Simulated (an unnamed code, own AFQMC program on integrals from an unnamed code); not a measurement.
# TaNH2+ (quartet): AFQMC on the coupled-cluster ladder, def2-SVP

How near does AFQMC come to the top of the ladder for TaNH2+ (quartet)?

Method: def2-SVP, frozen cores; program: unnamed code, Gaussian basis, and an in-house AFQMC program on its integrals; all values are calculated.

Plan: PBE (unrestricted); CCSD(T) on UHF; CCSDT(Q) on UHF; r2SCAN (unrestricted); PBE0 (unrestricted); B3LYP (unrestricted); CCSD(T) on UHF; wB97M-V (unrestricted); CCSD(T) on UHF; B2PLYP (unrestricted); PBE (unrestricted); r2SCAN (unrestricted); PBE0 (unrestricted); B3LYP (unrestricted); wB97M-V (unrestricted); B2PLYP (unrestricted); Phaseless AFQMC, CISD trial on UHF.

1 further run of the same task is left out (it didn't finish).

## (1) The geometry

The geometry is a PBE0/def2-TZVP stationary point (not a proven minimum) of the parent state, kept for this charge and spin. No spin-orbit coupling is included. Elements past krypton take def2 core potentials.

4 atoms, charge 1, spin multiplicity 4.

Atoms are counted from 1 here; the program's logs count them from 0.

Bond lengths: Ta1–N2 1.956 Å, N2–H3 1.014 Å, N2–H4 1.014 Å. Angles: Ta1–N2–H3 125.1°, Ta1–N2–H4 125.1°, H3–N2–H4 109.9°.

As a file:

```xyz
4
charge 1, multiplicity 4
Ta    0.00000    0.00000    0.16503
N     0.00000    0.00000   -1.79047
H     0.00000    0.82980   -2.37302
H     0.00000   -0.82980   -2.37302
```

## (2) PBE (unrestricted)

in.yaml reads:

```yaml
crystal:
  periodic: [false, false, false]
  atoms:
    - {symbol: Ta, position_ang: [0.000000, 0.000000, 0.165033]}
    - {symbol: N, position_ang: [0.000000, 0.000000, -1.790471]}
    - {symbol: H, position_ang: [0.000000, 0.829804, -2.373021]}
    - {symbol: H, position_ang: [0.000000, -0.829804, -2.373021]}
basis:
  gaussian: {orbitals: def2-SVP}
total_charge: 1
magnetization: {spin_polarized: true, initial_magnetization: 3}
hamiltonian: {xc: {name: PBE}}
output: {orbitals: {seedname: orbitals}}
```

Command:

```sh
> dft run in.yaml --threads 1 --pin off --events-out ev --progress --plain --max-ram 5120MiB --backend cpu
```

Standard output:

```text
Functional definition: PBE
  name "PBE"
  cite "Perdew, Burke & Ernzerhof, Phys. Rev. Lett. 77, 3865 (1996) doi:10.1103/PhysRevLett.77.3865"
  parent pbe
  parameter kappa = 0.804
  parameter beta = 0.06672455060314922
  exchange = pbe_x(kappa = kappa, mu = beta*pi^2/3)
  correlation = pbe_c(beta = beta)
592 factors; their error is unknown
mean field evaluation 1: about -3034.4130 eV, gradient 7.7e1 eV
mean field evaluation 2: about -2802.6163 eV, gradient 1.4e2 eV
mean field evaluation 4: about -3057.3971 eV, gradient 2.8e1 eV
mean field evaluation 8: about -3062.1525 eV, gradient 6.0e-2 eV
mean field evaluation 16: about -3062.1166 eV, gradient 9.5e-4 eV
mean field evaluation 32: about -3062.1338 eV, gradient 7.9e-3 eV
mean field evaluation 64: about -3061.1330 eV, gradient 1.4e1 eV
mean field evaluation 96: about -3062.0460 eV, gradient 8.0e-1 eV
mean field evaluation 128: about -3060.8993 eV, gradient 4.8e0 eV
mean field evaluation 160: about -3062.1299 eV, gradient 5.3e-1 eV
mean field evaluation 192: about -3062.1333 eV, gradient 3.8e-2 eV
mean field evaluation 224: about -3060.3100 eV, gradient 1.3e0 eV
mean field evaluation 256: about -3062.0473 eV, gradient 9.6e-2 eV
mean field -3062.13441188 eV, -112.5313640474 hartree, gradient 2.2e-6 eV, S^2 3.771145; 20 other end points of the search recorded, 0 dependent functions left out
reference -3062.13445213 eV, -112.5313655266 hartree; 12, 9 occupied and 44, 47 virtual orbitals, 592 factors
Total energy: -3062.13445213 eV, -112.5313655266 hartree
```

Wall time 35 s (1 thread of AMD EPYC 7R13 (Zen 3), shared host); peak memory 1.6 GiB.

From the report: ⟨S²⟩ of the determinant 3.771 (pure quartet: 3.75).

## (3) CCSD(T) on UHF

Edit in.yaml of step 2 so:

```diff
@@ -11,3 +11,2 @@
 magnetization: {spin_polarized: true, initial_magnetization: 3}
-hamiltonian: {xc: {name: PBE}}
-output: {orbitals: {seedname: orbitals}}
+correlation: {method: ccsd_t, electrons: outside_noble_gas, hamiltonian_folder: ham}
```

Command:

```sh
> dft run in.yaml --threads 1 --pin off --events-out ev --progress --plain --max-ram 15360MiB --backend cuda --devices 0, --max-vram 18GiB
```

Standard output, shortened:

```text
Functional definition: HF
  name "HF"
  cite "Fock, Z. Phys. 61, 126 (1930) doi:10.1007/BF01340294"
  parent pbe
[...]
565 factors; integrals over basis functions are off by at most 9.9e-4 eV
[...]
mean field -3039.14757899 eV, -111.6866135196 hartree, gradient 2.8e-6 eV, S^2 3.788241; 41 other end points of the search recorded, 0 dependent functions left out
determinant -3039.14757899 eV, -111.6866135196 hartree, with singles and doubles -3045.73988755 eV, -111.9288763910 hartree
determinant -3039.14512292 eV, -111.6865232607 hartree, with singles and doubles -3045.73784374 eV, -111.9288012821 hartree
determinant -3039.10872297 eV, -111.6851855874 hartree, with singles and doubles -3045.74062606 eV, -111.9289035307 hartree
determinant -3039.06635538 eV, -111.6836286069 hartree, with singles and doubles -3045.68591203 eV, -111.9268928269 hartree
[...]
determinant -3039.14512292 eV, -111.6865232607 hartree, with singles and doubles -3045.74591573 eV, -111.9290979224 hartree
determinant -3039.10872297 eV, -111.6851855874 hartree, with singles and doubles -3045.74911510 eV, -111.9292154971 hartree
determinant -3039.06635538 eV, -111.6836286069 hartree, with singles and doubles -3045.69237851 eV, -111.9271304658 hartree
determinant -3039.04496462 eV, -111.6828425112 hartree, with singles and doubles -3045.67856628 eV, -111.9266228757 hartree
5 core orbitals not correlated: weight in the atoms' cores, before any rotation towards them, 0.993 or more for the frozen orbitals, at most 0.004 for the correlated occupied ones
reference -3039.10872297 eV, -111.6851855874 hartree; 7, 4 occupied and 44, 47 virtual orbitals, 565 factors
second order -6.23262202 eV of doubles, -0.00000000 eV of singles
cycle   1  -6.64039429 eV  change   -2.2e-6 eV  update   3.0e-6
perturbative correction -0.26023716 eV, -0.0095635394 hartree
Total energy: -3046.00935442 eV, -111.9387791158 hartree
```

It took 50 s on 1 × NVIDIA H100 80GB HBM3 with 1 thread of AMD EPYC 7R13 (Zen 3), shared host; peak host memory 1.6 GiB.

From the report: ⟨S²⟩ of the determinant 3.792 (pure quartet: 3.75); correlation -6.9006 eV; T1 0.026; largest double amplitude 0.08.

This run also writes the integrals to the folder ham.

## (4) CCSDT(Q) on UHF

Edit in.yaml of step 3 so:

```diff
@@ -11,2 +11,2 @@
 magnetization: {spin_polarized: true, initial_magnetization: 3}
-correlation: {method: ccsd_t, electrons: outside_noble_gas, hamiltonian_folder: ham}
+correlation: {method: ccsdt_q, electrons: outside_noble_gas}
```

The command is unchanged.

Standard output, shortened:

```text
Functional definition: HF
  name "HF"
  cite "Fock, Z. Phys. 61, 126 (1930) doi:10.1007/BF01340294"
  parent pbe
[...]
1062 factors; integrals over basis functions are off by at most 2.0e-7 eV
[...]
mean field -3039.14763193 eV, -111.6866154652 hartree, gradient 3.9e-10 eV, S^2 3.788242; 40 other end points of the search recorded, 0 dependent functions left out
determinant -3039.14763193 eV, -111.6866154652 hartree, with singles and doubles -3045.73992993 eV, -111.9288779482 hartree
determinant -3039.14517580 eV, -111.6865252041 hartree, with singles and doubles -3045.73788594 eV, -111.9288028330 hartree
determinant -3039.10877391 eV, -111.6851874593 hartree, with singles and doubles -3045.74066675 eV, -111.9289050260 hartree
determinant -3039.06641259 eV, -111.6836307094 hartree, with singles and doubles -3045.68595899 eV, -111.9268945529 hartree
[...]
determinant -3039.10877391 eV, -111.6851874593 hartree, with singles and doubles -3045.74915585 eV, -111.9292169947 hartree
determinant -3039.06641259 eV, -111.6836307094 hartree, with singles and doubles -3045.69242519 eV, -111.9271321813 hartree
determinant -3039.04502210 eV, -111.6828446233 hartree, with singles and doubles -3045.67861284 eV, -111.9266245866 hartree
5 core orbitals not correlated: weight in the atoms' cores, before any rotation towards them, 0.993 or more for the frozen orbitals, at most 0.004 for the correlated occupied ones
reference -3039.10877391 eV, -111.6851874593 hartree; 7, 4 occupied and 44, 47 virtual orbitals, 1062 factors
second order -6.23262909 eV of doubles, -0.00000000 eV of singles
cycle   1  -6.31456167 eV  change   -8.2e-2 eV  update   1.1e-1
[...]
cycle  27  -6.92552338 eV  change   -3.5e-7 eV  update   9.5e-7
perturbative correction -0.02437470 eV, -0.0008957538 hartree
Total energy: -3046.05867200 eV, -111.9405915031 hartree
```

Run time: 41 s. Hardware: 1 × NVIDIA H100 80GB HBM3 with 1 thread of AMD EPYC 7R13 (Zen 3), shared host; peak host memory 1.6 GiB.

From the report: ⟨S²⟩ of the determinant 3.792 (pure quartet: 3.75); correlation -6.9499 eV; T1 0.028; largest double amplitude 0.11.

## (5) r2SCAN (unrestricted)

Edit in.yaml of step 4 so:

```diff
@@ -11,2 +11,2 @@
 magnetization: {spin_polarized: true, initial_magnetization: 3}
-correlation: {method: ccsdt_q, electrons: outside_noble_gas}
+hamiltonian: {xc: {name: r2SCAN}}
```

Command:

```sh
> dft run in.yaml --threads 1 --pin off --events-out ev --progress --plain --max-ram 5120MiB --backend cpu
```

Standard output, shortened:

```text
Functional definition: r2SCAN
  name "r2SCAN"
  cite "Furness, Kaplan, Ning, Perdew & Sun, J. Phys. Chem. Lett. 11, 8208 (2020) doi:10.1021/acs.jpclett.0c02405"
  cite "Furness, Kaplan, Ning, Perdew & Sun, J. Phys. Chem. Lett. 11, 9248 (2020) doi:10.1021/acs.jpclett.0c03077"
  parent r2scan
[...]
592 factors; their error is unknown
[...]
mean field -3063.21074145 eV, -112.5709184296 hartree, gradient 6.7e-6 eV, S^2 3.779104; 15 other end points of the search recorded, 0 dependent functions left out
reference -3063.21076108 eV, -112.5709191509 hartree; 12, 9 occupied and 44, 47 virtual orbitals, 592 factors
Total energy: -3063.21076108 eV, -112.5709191509 hartree
```

It took 58 s on 1 thread of AMD EPYC 7R13 (Zen 3), shared host; peak memory 1.6 GiB.

From the report: ⟨S²⟩ of the determinant 3.779 (pure quartet: 3.75).

## (6) PBE0 (unrestricted)

Edit in.yaml of step 5 so:

```diff
@@ -11,2 +11,3 @@
 magnetization: {spin_polarized: true, initial_magnetization: 3}
-hamiltonian: {xc: {name: r2SCAN}}
+hamiltonian: {xc: {name: PBE0}}
+output: {orbitals: {seedname: orbitals}}
```

The command is unchanged.

Standard output, shortened:

```text
Functional definition: PBE0
  name "PBE0"
  cite "Adamo & Barone, J. Chem. Phys. 110, 6158 (1999) doi:10.1063/1.478522"
  cite "Perdew, Burke & Ernzerhof, Phys. Rev. Lett. 77, 3865 (1996) doi:10.1103/PhysRevLett.77.3865"
  parent pbe
[...]
618 factors; their error is unknown
[...]
mean field -3061.13304902 eV, -112.4945646409 hartree, gradient 6.7e-6 eV, S^2 3.774852; 11 other end points of the search recorded, 0 dependent functions left out
reference -3061.13307941 eV, -112.4945657577 hartree; 12, 9 occupied and 44, 47 virtual orbitals, 618 factors
Total energy: -3061.13307941 eV, -112.4945657577 hartree
```

Run time: 18 s. Hardware: 1 thread of AMD EPYC 7R13 (Zen 3), shared host; peak memory 1.6 GiB.

From the report: ⟨S²⟩ of the determinant 3.775 (pure quartet: 3.75).

## (7) B3LYP (unrestricted)

Edit in.yaml of step 6 so:

```diff
@@ -11,3 +11,2 @@
 magnetization: {spin_polarized: true, initial_magnetization: 3}
-hamiltonian: {xc: {name: PBE0}}
-output: {orbitals: {seedname: orbitals}}
+hamiltonian: {xc: {name: B3LYP}}
```

Same command.

Standard output, shortened:

```text
Functional definition: B3LYP
  name "B3LYP"
  cite "Stephens, Devlin, Chabalowski & Frisch, J. Phys. Chem. 98, 11623 (1994) doi:10.1021/j100096a001"
  cite "Becke, Phys. Rev. A 38, 3098 (1988) doi:10.1103/PhysRevA.38.3098"
  cite "Lee, Yang & Parr, Phys. Rev. B 37, 785 (1988) doi:10.1103/PhysRevB.37.785"
  cite "Vosko, Wilk & Nusair, Can. J. Phys. 58, 1200 (1980) doi:10.1139/p80-159"
[...]
618 factors; their error is unknown
[...]
mean field -3063.67178201 eV, -112.5878613574 hartree, gradient 5.3e-6 eV, S^2 3.763413; 12 other end points of the search recorded, 0 dependent functions left out
reference -3063.67197723 eV, -112.5878685319 hartree; 12, 9 occupied and 44, 47 virtual orbitals, 618 factors
Total energy: -3063.67197723 eV, -112.5878685319 hartree
```

Wall time 30 s (1 thread of AMD EPYC 7R13 (Zen 3), shared host); peak memory 1.6 GiB.

From the report: ⟨S²⟩ of the determinant 3.763 (pure quartet: 3.75).

## (8) CCSD(T) on UHF

Edit in.yaml of step 7 so:

```diff
@@ -8,5 +8,5 @@
 basis:
-  gaussian: {orbitals: def2-SVP}
+  gaussian: {orbitals: def2-TZVPP}
 total_charge: 1
 magnetization: {spin_polarized: true, initial_magnetization: 3}
-hamiltonian: {xc: {name: B3LYP}}
+correlation: {method: ccsd_t, electrons: outside_noble_gas}
```

Command:

```sh
> dft run in.yaml --threads 1 --pin off --events-out ev --progress --plain --max-ram 15360MiB --backend cuda --devices 0, --max-vram 18GiB
```

Standard output, shortened:

```text
Functional definition: HF
  name "HF"
  cite "Fock, Z. Phys. 61, 126 (1930) doi:10.1007/BF01340294"
  parent pbe
[...]
706 factors; integrals over basis functions are off by at most 1.1e-3 eV
[...]
mean field -3041.32297831 eV, -111.7665579702 hartree, gradient 5.7e-10 eV, S^2 3.786448; 41 other end points of the search recorded, 0 dependent functions left out
determinant -3041.32297831 eV, -111.7665579702 hartree, with singles and doubles -3049.37349479 eV, -112.0624089938 hartree
determinant -3041.31935838 eV, -111.7664249401 hartree, with singles and doubles -3049.37122310 eV, -112.0623255110 hartree
determinant -3041.26284758 eV, -111.7643482066 hartree, with singles and doubles -3049.37613494 eV, -112.0625060178 hartree
determinant -3041.25474139 eV, -111.7640503096 hartree, with singles and doubles -3049.31549555 eV, -112.0602775613 hartree
[...]
determinant -3041.31935838 eV, -111.7664249401 hartree, with singles and doubles -3049.31694427 eV, -112.0603308008 hartree
determinant -3041.26284758 eV, -111.7643482066 hartree, with singles and doubles -3049.31798422 eV, -112.0603690181 hartree
determinant -3041.25474139 eV, -111.7640503096 hartree, with singles and doubles -3049.26465077 eV, -112.0584090498 hartree
determinant -3041.21993112 eV, -111.7627710558 hartree, with singles and doubles -3049.24982763 eV, -112.0578643098 hartree
5 core orbitals not correlated: weight in the atoms' cores, before any rotation towards them, 0.993 or more for the frozen orbitals, at most 0.005 for the correlated occupied ones
reference -3041.32297831 eV, -111.7665579702 hartree; 7, 4 occupied and 103, 106 virtual orbitals, 706 factors
second order -7.68558846 eV of doubles, -0.00000000 eV of singles
cycle   1  -7.99561800 eV  change    2.1e-6 eV  update   3.6e-6
perturbative correction -0.37818867 eV, -0.0138981773 hartree
Total energy: -3049.69678498 eV, -112.0742896893 hartree
```

It took 54 s on 1 × NVIDIA H100 80GB HBM3 with 1 thread of AMD EPYC 7R13 (Zen 3), shared host; peak host memory 1.6 GiB.

From the report: ⟨S²⟩ of the determinant 3.786 (pure quartet: 3.75); correlation -8.3738 eV; T1 0.031; largest double amplitude 0.05.

## (9) wB97M-V (unrestricted)

Edit in.yaml of step 8 so:

```diff
@@ -8,5 +8,6 @@
 basis:
-  gaussian: {orbitals: def2-TZVPP}
+  gaussian: {orbitals: def2-SVP}
 total_charge: 1
 magnetization: {spin_polarized: true, initial_magnetization: 3}
-correlation: {method: ccsd_t, electrons: outside_noble_gas}
+hamiltonian: {xc: {name: wB97M-V}}
+output: {orbitals: {seedname: orbitals}}
```

Command:

```sh
> dft run in.yaml --threads 1 --pin off --events-out ev --progress --plain --max-ram 5120MiB --backend cpu
```

Standard output, shortened:

```text
Functional definition: wB97M-V
  name "wB97M-V"
  cite "Mardirossian & Head-Gordon, J. Chem. Phys. 144, 214110 (2016) doi:10.1063/1.4952647"
  cite "Becke, J. Chem. Phys. 107, 8554 (1997) doi:10.1063/1.475007"
  cite "Vydrov & Van Voorhis, J. Chem. Phys. 133, 244103 (2010) doi:10.1063/1.3521275"
  # Of w^i u^j: cxij and so on, Table III.
[...]
  gx(w, u) = 1 - cx + cx01*u + cx10*w
  gss(w, u) = css00 + css04*u^4 + css10*w + css20*w^2 + css43*w^4*u^3
  gos(w, u) = cos00 + cos10*w + (cos20 + cos21*u)*w^2 + (cos60 + cos61*u)*w^6
[...]
      + integral(e_c_pw_mod_opposite_spin*gos(b97_w_opposite, b97_u_opposite)) + vv10(b, c)
592 factors; their error is unknown
150 factors; integrals over basis functions are off by at most 1.4e-4 eV
[...]
mean field -3059.98562770 eV, -112.4523976851 hartree, gradient 2.2e-6 eV, S^2 3.764474; 8 other end points of the search recorded, 0 dependent functions left out
reference -3059.98566968 eV, -112.4523992280 hartree; 12, 9 occupied and 44, 47 virtual orbitals, 592 factors
Total energy: -3059.98566968 eV, -112.4523992280 hartree
```

It took 1.8 min on 1 thread of AMD EPYC 7R13 (Zen 3), shared host; peak memory 1.6 GiB.

From the report: ⟨S²⟩ of the determinant 3.764 (pure quartet: 3.75).

## (10) CCSD(T) on UHF

Edit in.yaml of step 9 so:

```diff
@@ -8,6 +8,5 @@
 basis:
-  gaussian: {orbitals: def2-SVP}
+  gaussian: {orbitals: "def2-QZVPP.json"}
 total_charge: 1
 magnetization: {spin_polarized: true, initial_magnetization: 3}
-hamiltonian: {xc: {name: wB97M-V}}
-output: {orbitals: {seedname: orbitals}}
+correlation: {method: ccsd_t, electrons: outside_noble_gas}
```

Command:

```sh
> dft run in.yaml --threads 1 --pin off --events-out ev --progress --plain --max-ram 15360MiB --backend cuda --devices 0, --max-vram 18GiB
```

Standard output, shortened:

```text
Functional definition: HF
  name "HF"
  cite "Fock, Z. Phys. 61, 126 (1930) doi:10.1007/BF01340294"
  parent pbe
[...]
1203 factors; integrals over basis functions are off by at most 1.4e-3 eV
[...]
mean field -3041.43390281 eV, -111.7706343703 hartree, gradient 1.0e-8 eV, S^2 3.785924; 45 other end points of the search recorded, 0 dependent functions left out
determinant -3041.43390281 eV, -111.7706343703 hartree, with singles and doubles -3049.98533041 eV, -112.0848935384 hartree
determinant -3041.43007546 eV, -111.7704937180 hartree, with singles and doubles -3049.98322707 eV, -112.0848162418 hartree
determinant -3041.36924303 eV, -111.7682581672 hartree, with singles and doubles -3049.98780837 eV, -112.0849846017 hartree
determinant -3041.36802700 eV, -111.7682134791 hartree, with singles and doubles -3049.92900569 eV, -112.0828236432 hartree
[...]
determinant -3041.43007546 eV, -111.7704937180 hartree, with singles and doubles -3049.84551139 eV, -112.0797552839 hartree
determinant -3041.36924303 eV, -111.7682581672 hartree, with singles and doubles -3049.84516051 eV, -112.0797423896 hartree
determinant -3041.36802700 eV, -111.7682134791 hartree, with singles and doubles -3049.79469428 eV, -112.0778877895 hartree
determinant -3041.33109156 eV, -111.7668561266 hartree, with singles and doubles -3049.77957126 eV, -112.0773320288 hartree
5 core orbitals not correlated: weight in the atoms' cores, before any rotation towards them, 0.993 or more for the frozen orbitals, at most 0.005 for the correlated occupied ones
reference -3041.43390281 eV, -111.7706343703 hartree; 7, 4 occupied and 186, 189 virtual orbitals, 1203 factors
second order -8.18188728 eV of doubles, -0.00000000 eV of singles
cycle   1  -8.41337012 eV  change    8.7e-7 eV  update   4.3e-6
perturbative correction -0.41434537 eV, -0.0152269115 hartree
Total energy: -3050.26161830 eV, -112.0950469310 hartree
```

Run time: 1.8 min. Hardware: 1 × NVIDIA H100 80GB HBM3 with 1 thread of AMD EPYC 7R13 (Zen 3), shared host; peak host memory 1.6 GiB.

From the report: ⟨S²⟩ of the determinant 3.786 (pure quartet: 3.75); correlation -8.8277 eV; T1 0.030; largest double amplitude 0.04.

## (11) B2PLYP (unrestricted)

Edit in.yaml of step 10 so:

```diff
@@ -8,5 +8,6 @@
 basis:
-  gaussian: {orbitals: "def2-QZVPP.json"}
+  gaussian: {orbitals: def2-SVP}
 total_charge: 1
 magnetization: {spin_polarized: true, initial_magnetization: 3}
-correlation: {method: ccsd_t, electrons: outside_noble_gas}
+hamiltonian: {xc: {name: B2PLYP}}
+correlation: {electrons: outside_noble_gas}
```

Command:

```sh
> dft run in.yaml --threads 1 --pin off --events-out ev --progress --plain --max-ram 5120MiB --backend cpu
```

Standard output, shortened:

```text
Functional definition: B2PLYP
  name "B2PLYP"
  cite "Grimme, J. Chem. Phys. 124, 034108 (2006) doi:10.1063/1.2148954"
  cite "Becke, Phys. Rev. A 38, 3098 (1988) doi:10.1103/PhysRevA.38.3098"
  cite "Lee, Yang & Parr, Phys. Rev. B 37, 785 (1988) doi:10.1103/PhysRevB.37.785"
[...]
565 factors; integrals over basis functions are off by at most 9.9e-4 eV
[...]
mean field -3054.30765545 eV, -112.2437360539 hartree, gradient 5.0e-6 eV, S^2 3.769230; 8 other end points of the search recorded, 0 dependent functions left out
5 core orbitals not correlated: weight in the atoms' cores, before any rotation towards them, 0.996 or more for the frozen orbitals, at most 0.002 for the correlated occupied ones
reference -3054.30777773 eV, -112.2437405473 hartree; 7, 4 occupied and 44, 47 virtual orbitals, 565 factors
second order -7.97265705 eV of doubles, -0.00000000 eV of singles
Total energy: -3056.46039513 eV, -112.3228477777 hartree
```

Run time: 23 s. Hardware: 1 thread of AMD EPYC 7R13 (Zen 3), shared host; peak memory 1.6 GiB.

From the report: ⟨S²⟩ of the determinant 3.769 (pure quartet: 3.75).

## (12) PBE (unrestricted)

Edit in.yaml of step 11 so:

```diff
@@ -8,6 +8,6 @@
 basis:
-  gaussian: {orbitals: def2-SVP}
+  gaussian: {orbitals: def2-TZVP}
 total_charge: 1
 magnetization: {spin_polarized: true, initial_magnetization: 3}
-hamiltonian: {xc: {name: B2PLYP}}
-correlation: {electrons: outside_noble_gas}
+hamiltonian: {xc: {name: PBE}}
+output: {orbitals: {seedname: orbitals}}
```

Launched as before.

Standard output, shortened:

```text
Functional definition: PBE
  name "PBE"
  cite "Perdew, Burke & Ernzerhof, Phys. Rev. Lett. 77, 3865 (1996) doi:10.1103/PhysRevLett.77.3865"
  parent pbe
[...]
580 factors; their error is unknown
[...]
mean field -3064.09610288 eV, -112.6034548620 hartree, gradient 8.2e-6 eV, S^2 3.770856; 9 other end points of the search recorded, 0 dependent functions left out
reference -3064.09614554 eV, -112.6034564296 hartree; 12, 9 occupied and 71, 74 virtual orbitals, 580 factors
Total energy: -3064.09614554 eV, -112.6034564296 hartree
```

Wall time 30 s (1 thread of AMD EPYC 7R13 (Zen 3), shared host); peak memory 1.6 GiB.

From the report: ⟨S²⟩ of the determinant 3.771 (pure quartet: 3.75).

(Part 1 of 2 ends here.)
